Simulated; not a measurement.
# C: an internal coordinate against the cell

Aim: map the energy of C (P-3m1, No. 164; 4 atoms in the cell) over two coordinates, and find its wells, ridges and stiffness.

Program: an electronic-structure code. Level of theory: DFT PBEsol+D3(BJ), scalar-relativistic, plane waves, PAW. These are calculated values, not measurements.

16 further runs of the same task are left out: 16 set aside as unsound or not needed.

### 1 Starting point

It takes space group P-3m1 (No. 164, trigonal). The conventional cell has a = 2.458 Å, b = 2.458 Å, c = 24.082 Å, α = 90.00°, β = 90.00°, γ = 120.00°. Around C (site symmetry 3m) lie 3 C at 1.42 Å.

Coordinates:

```cif
data_structure
_symmetry_space_group_name_H-M 'P-3m1'
_symmetry_Int_Tables_number 164
_cell_length_a 2.4583
_cell_length_b 2.4583
_cell_length_c 24.0818
_cell_angle_alpha 90.000
_cell_angle_beta 90.000
_cell_angle_gamma 120.000
_cell_volume 126.04
loop_
_atom_site_label
_atom_site_type_symbol
_atom_site_symmetry_multiplicity
_atom_site_Wyckoff_symbol
_atom_site_fract_x
_atom_site_fract_y
_atom_site_fract_z
_atom_site_occupancy
C1 C 2 c 0.00000 0.00000 0.56925 1
C2 C 2 d 0.33333 0.66667 0.43073 1
```

It goes back to an entry of the Materials Project, which need not be the stable form.

It is the result of an earlier relaxation at this level (volume 31.51 Å³/atom; gap on the mesh: none (metal)).

### 2 Plan of the scan

Atoms count from 1 in the order of the input.

The energy is mapped over a free internal coordinate and the cell.

- shift of C1 along [0 0 1], its symmetry partners moved as symmetry demands (measured in the relaxed cell): 7 values from −0.170 to 0.170 Å
- c/a of the conventional cell at fixed volume: 7 values from 8.52 to 11.07

Nothing else is relaxed (all other coordinates fixed). Energies count from the relaxed crystal. Points are written as (first, second).

Below, 8 of the grid's runs; all are launched alike.

### 3 Point (0.057 Å, 8.52)

File input.yaml:

```yaml
crystal:
  lattice:
    - [2.5751485654, 0.0, 0.0]
    - [-1.2875742827, 2.2301440761, 0.0]
    - [0.0, 0.0, 21.9467036482]
  atoms:
    - { symbol: C, position: [0.0, 0.0, 0.5716017495] }
    - { symbol: C, position: [0.0, 0.0, 0.4283982505] }
    - { symbol: C, position: [0.3333333333, 0.6666666667, 0.4307319445] }
    - { symbol: C, position: [0.6666666667, 0.3333333333, 0.5692680555] }
basis:
  ecutwfc: 520.0
kpoints:
  mp_grid: { grid: [18, 18, 2] }
hamiltonian:
  xc: pbesol
  pseudopotentials: { kind: paw, paw: { folder: soft_1 } }
  dispersion: d3bj
scf:
  occupations: { method: gaussian, width: 0.15 }
output:
  forces: true
  stress: true
  eigenvalues: true
```

Started as:

```bash
$ dft run input.yaml --threads 2 --pin off --max-ram 4096MiB --backend cpu --events-out ev --progress --plain --runs-dir out
```

What it wrote (excerpt; [...] marks lines left out):

```text
Warning: <dir> the record states the generating functional pbe (its physics header spells it `PBE`), which answers neither for hamiltonian.xc's functional nor for the pbesol family's — results may be inconsistent (PPs are generated against a specific XC)
Warning: RAYON_NUM_THREADS=2 ignored (pool sized by the plan → 2); use --threads N
[...]
Pseudopotentials: kind: paw
Pseudopotential: C, paw, valence charge 4, recommended cutoff 420 eV (normal), <dir>
Functional definition: PBEsol
[...]
Crystal: 4 atoms, lattice volume = 126.039 Å³
Basis set: ecut = 520 eV, 3417 PW (Γ), exchange–correlation on 40×40×360 points (8 copies of the dense FFT grid, shifted against one another)
Bands: 12, of which v1, the nominal top of the filled ones, is band 8 counted from 1 (7 counted from 0)
Symmetry: 12 space group operations
Space group: P-3m1 (ITA 164), of the structure as read, at distance tolerance 5.0e-5 Å
k-points: 74 of 648
[...]
SCF iter   1: F=—  HF=-987.805152 eV  |F-HF|=—  |Δ(HF+E_count)|=         —  Δρ=5.60e-2  dr2=3.27e0  ethr=3.10e-3  ⟨swp⟩=6.8  Hψ=6349  notcnv=0
[...]
SCF iter   8: F=-986.441028 eV  HF=-986.441028 eV  |F-HF|=3.54e-9  |Δ(HF+E_count)|=   1.52e-7  Δρ=2.00e-6  dr2=6.72e-9  ethr=5.72e-10  ⟨swp⟩=5.1  Hψ=4321  notcnv=0
[...]
SCF converged after 8 iterations
Free energy (F): -986.441028 eV
[...]
E sigma→0 (E₀):  -986.440505 eV
Entropy (-TS):   -0.001045 eV (-0.261 meV/atom)
Fermi energy:    -1.486202 eV
[...]
--- Forces (eV/Å), atoms counted from 1 ---
  atom   1  C     -0.00000000     0.00000000    -0.79425042
  atom   2  C      0.00000000    -0.00000000     0.79425042
  atom   3  C      0.00000000     0.00000000    -0.94233666
  atom   4  C     -0.00000000    -0.00000000     0.94233666
[...]
--- Stress (GPa, compression-positive) ---
      -14.912883      -0.000000      -0.000000
       -0.000000     -14.912883       0.000000
       -0.000000      -0.000000       0.466714
  P = ⅓ Tr σ = -9.7864 GPa (-97.864 kbar)
--- Band table (eV; the first three rows and the last of 74) ---
  k-point 0: bands = ["-20.0561", "-19.7573", "-8.9799", "-7.4654", "-4.4580", "-4.4580", "-4.4344", "-4.4344", "2.5304", "2.8973", "3.5142", "4.3805"]
[...]
```

Wall time 10 s (2 threads of Arm Neoverse N1, shared host); peak memory 0.45 GiB.

That is 157 meV/atom from the zero.

### 4 The run at (−0.170 Å, 8.52)

input.yaml: that of step 3 with these lines changed.

```diff
@@ -6,4 +6,4 @@
   atoms:
-    - { symbol: C, position: [0.0, 0.0, 0.5716017495] }
-    - { symbol: C, position: [0.0, 0.0, 0.4283982505] }
+    - { symbol: C, position: [0.0, 0.0, 0.562187994] }
+    - { symbol: C, position: [0.0, 0.0, 0.437812006] }
     - { symbol: C, position: [0.3333333333, 0.6666666667, 0.4307319445] }
```

Started as:

```bash
$ dft run input.yaml --threads 2 --pin off --max-ram 4096MiB --backend cpu --events-out ev --progress --plain --runs-dir out
```

What it wrote (excerpt; [...] marks lines left out):

```text
Warning: <dir> the record states the generating functional pbe (its physics header spells it `PBE`), which answers neither for hamiltonian.xc's functional nor for the pbesol family's — results may be inconsistent (PPs are generated against a specific XC)
Warning: RAYON_NUM_THREADS=2 ignored (pool sized by the plan → 2); use --threads N
[...]
[... 3 set-up lines as earlier in the session ...]
[...]
Crystal: 4 atoms, lattice volume = 126.039 Å³
Basis set: ecut = 520 eV, 3417 PW (Γ), exchange–correlation on 40×40×360 points (8 copies of the dense FFT grid, shifted against one another)
Bands: 12, of which v1, the nominal top of the filled ones, is band 8 counted from 1 (7 counted from 0)
[... 2 set-up lines as earlier in the session ...]
k-points: 74 of 648
[...]
SCF iter   1: F=—  HF=-987.353548 eV  |F-HF|=—  |Δ(HF+E_count)|=         —  Δρ=5.51e-2  dr2=3.11e0  ethr=3.10e-3  ⟨swp⟩=6.9  Hψ=6465  notcnv=0
[...]
SCF iter   8: F=-986.064651 eV  HF=-986.064651 eV  |F-HF|=4.72e-9  |Δ(HF+E_count)|=   5.90e-8  Δρ=3.01e-6  dr2=8.09e-9  ethr=6.25e-10  ⟨swp⟩=10.2  Hψ=6354  notcnv=0
[...]
SCF converged after 8 iterations
Free energy (F): -986.064651 eV
[...]
E sigma→0 (E₀):  -986.064117 eV
Entropy (-TS):   -0.001070 eV (-0.267 meV/atom)
Fermi energy:    -1.573195 eV
[...]
--- Forces (eV/Å), atoms counted from 1 ---
  atom   1  C      0.00000000     0.00000000     2.56662947
  atom   2  C     -0.00000000    -0.00000000    -2.56662947
  atom   3  C      0.00000000     0.00000000     2.28444735
  atom   4  C     -0.00000000    -0.00000000    -2.28444735
[...]
--- Stress (GPa, compression-positive) ---
      -14.596199      -0.000000      -0.000000
       -0.000000     -14.596199      -0.000000
       -0.000000      -0.000000       0.075034
  P = ⅓ Tr σ = -9.7058 GPa (-97.058 kbar)
--- Band table (eV; the first three rows and the last of 74) ---
  k-point 0: bands = ["-20.1651", "-19.6790", "-9.2598", "-7.1670", "-4.3777", "-4.3777", "-4.3122", "-4.3122", "2.4199", "2.9009", "3.4994", "4.3539"]
[...]
```

Run time: 9.2 s. Hardware: 2 threads of Arm Neoverse N1, shared host; peak memory 0.45 GiB.

Energy on the map's scale: 251 meV/atom.

### 5 The run at (0.057 Å, 10.64)

File input.yaml:

```yaml
crystal:
  lattice:
    - [2.3911717107, 0.0, 0.0]
    - [-1.1955858554, 2.0708154463, 0.0]
    - [0.0, 0.0, 25.4537837434]
  atoms:
    - { symbol: C, position: [0.0, 0.0, 0.5716017495] }
    - { symbol: C, position: [0.0, 0.0, 0.4283982505] }
    - { symbol: C, position: [0.3333333333, 0.6666666667, 0.4307319445] }
    - { symbol: C, position: [0.6666666667, 0.3333333333, 0.5692680555] }
basis:
  ecutwfc: 520.0
kpoints:
  mp_grid: { grid: [18, 18, 2] }
hamiltonian:
  xc: pbesol
  pseudopotentials: { kind: paw, paw: { folder: soft_1 } }
  dispersion: d3bj
scf:
  occupations: { method: gaussian, width: 0.15 }
output:
  forces: true
  stress: true
  eigenvalues: true
```

Started as:

```bash
$ dft run input.yaml --threads 2 --pin off --max-ram 4096MiB --backend cpu --events-out ev --progress --plain --runs-dir out
```

What it wrote (excerpt; [...] marks lines left out):

```text
Warning: <dir> the record states the generating functional pbe (its physics header spells it `PBE`), which answers neither for hamiltonian.xc's functional nor for the pbesol family's — results may be inconsistent (PPs are generated against a specific XC)
Warning: RAYON_NUM_THREADS=2 ignored (pool sized by the plan → 2); use --threads N
[...]
[... 3 set-up lines as earlier in the session ...]
[...]
Crystal: 4 atoms, lattice volume = 126.039 Å³
Basis set: ecut = 520 eV, 3461 PW (Γ), exchange–correlation on 36×36×384 points (8 copies of the dense FFT grid, shifted against one another)
Bands: 12, of which v1, the nominal top of the filled ones, is band 8 counted from 1 (7 counted from 0)
[... 2 set-up lines as earlier in the session ...]
k-points: 74 of 648
[...]
SCF iter   1: F=—  HF=-989.652785 eV  |F-HF|=—  |Δ(HF+E_count)|=         —  Δρ=7.49e-2  dr2=6.38e0  ethr=3.10e-3  ⟨swp⟩=7.8  Hψ=6790  notcnv=0
[...]
SCF iter   8: F=-986.775352 eV  HF=-986.775352 eV  |F-HF|=1.60e-8  |Δ(HF+E_count)|=   2.50e-7  Δρ=4.60e-6  dr2=2.55e-8  ethr=6.25e-10  ⟨swp⟩=10.5  Hψ=6634  notcnv=0
[...]
SCF converged after 8 iterations
Free energy (F): -986.775352 eV
[...]
E sigma→0 (E₀):  -986.774723 eV
Entropy (-TS):   -0.001258 eV (-0.314 meV/atom)
Fermi energy:    -0.986364 eV
[...]
--- Forces (eV/Å), atoms counted from 1 ---
  atom   1  C      0.00000000    -0.00000000    -1.00459511
  atom   2  C     -0.00000000     0.00000000     1.00459511
  atom   3  C      0.00000000    -0.00000000    -0.95705050
  atom   4  C     -0.00000000     0.00000000     0.95705050
[...]
--- Stress (GPa, compression-positive) ---
       10.695799       0.000000      -0.000000
        0.000000      10.695799      -0.000000
       -0.000000      -0.000000      -0.367054
  P = ⅓ Tr σ = 7.0082 GPa (70.082 kbar)
--- Band table (eV; the first three rows and the last of 74) ---
  k-point 0: bands = ["-21.2401", "-21.1535", "-9.5982", "-8.9164", "-3.8894", "-3.8894", "-3.8860", "-3.8860", "2.1445", "2.6406", "3.2007", "3.8033"]
[...]
```

It took 10 s on 2 threads of Arm Neoverse N1, shared host; peak memory 0.44 GiB.

On the map this point reads 74 meV/atom.

### 6 Grid point (−0.057 Å, 9.80)

File input.yaml:

```yaml
crystal:
  lattice:
    - [2.4583439063, 0.0, 0.0]
    - [-1.2291719532, 2.1289882741, 0.0]
    - [0.0, 0.0, 24.0817809976]
  atoms:
    - { symbol: C, position: [0.0, 0.0, 0.5668927955] }
    - { symbol: C, position: [0.0, 0.0, 0.4331072045] }
    - { symbol: C, position: [0.3333333333, 0.6666666667, 0.4307319445] }
    - { symbol: C, position: [0.6666666667, 0.3333333333, 0.5692680555] }
basis:
  ecutwfc: 520.0
kpoints:
  mp_grid: { grid: [18, 18, 2] }
hamiltonian:
  xc: pbesol
  pseudopotentials: { kind: paw, paw: { folder: soft_1 } }
  dispersion: d3bj
scf:
  occupations: { method: gaussian, width: 0.15 }
output:
  forces: true
  stress: true
  eigenvalues: true
```

Started as:

```bash
$ dft run input.yaml --threads 2 --pin off --max-ram 4096MiB --backend cpu --events-out ev --progress --plain --runs-dir out
```

What it wrote (excerpt; [...] marks lines left out):

```text
[...]
SCF converged after 9 iterations
an eigenvalue changed by more than its tolerance at an iteration that met the thresholds in force, so the SCF went on 1 time: the last check found none over its tolerance
Free energy (F): -987.016288 eV
[...]
E sigma→0 (E₀):  -987.015766 eV
Entropy (-TS):   -0.001045 eV (-0.261 meV/atom)
Fermi energy:    -1.189451 eV
[...]
--- Forces (eV/Å), atoms counted from 1 ---
  atom   1  C      0.00000000     0.00000000     0.95689386
  atom   2  C     -0.00000000    -0.00000000    -0.95689386
  atom   3  C      0.00000000     0.00000000     0.94263756
  atom   4  C     -0.00000000    -0.00000000    -0.94263756
[...]
--- Stress (GPa, compression-positive) ---
       -0.036584      -0.000000       0.000000
       -0.000000      -0.036584      -0.000000
        0.000000      -0.000000      -0.080070
  P = ⅓ Tr σ = -0.0511 GPa (-0.511 kbar)
--- Band table (eV; the first three rows and the last of 74) ---
  k-point 0: bands = ["-20.8104", "-20.6254", "-9.4277", "-8.3029", "-4.1386", "-4.1386", "-4.1255", "-4.1255", "2.3270", "2.7480", "3.3249", "4.0032"]
[...]
```

Run time: 12 s. Hardware: 2 threads of Arm Neoverse N1, shared host; peak memory 0.45 GiB.

On the map this point reads 14 meV/atom.

(Continued in part 2 of 2.)
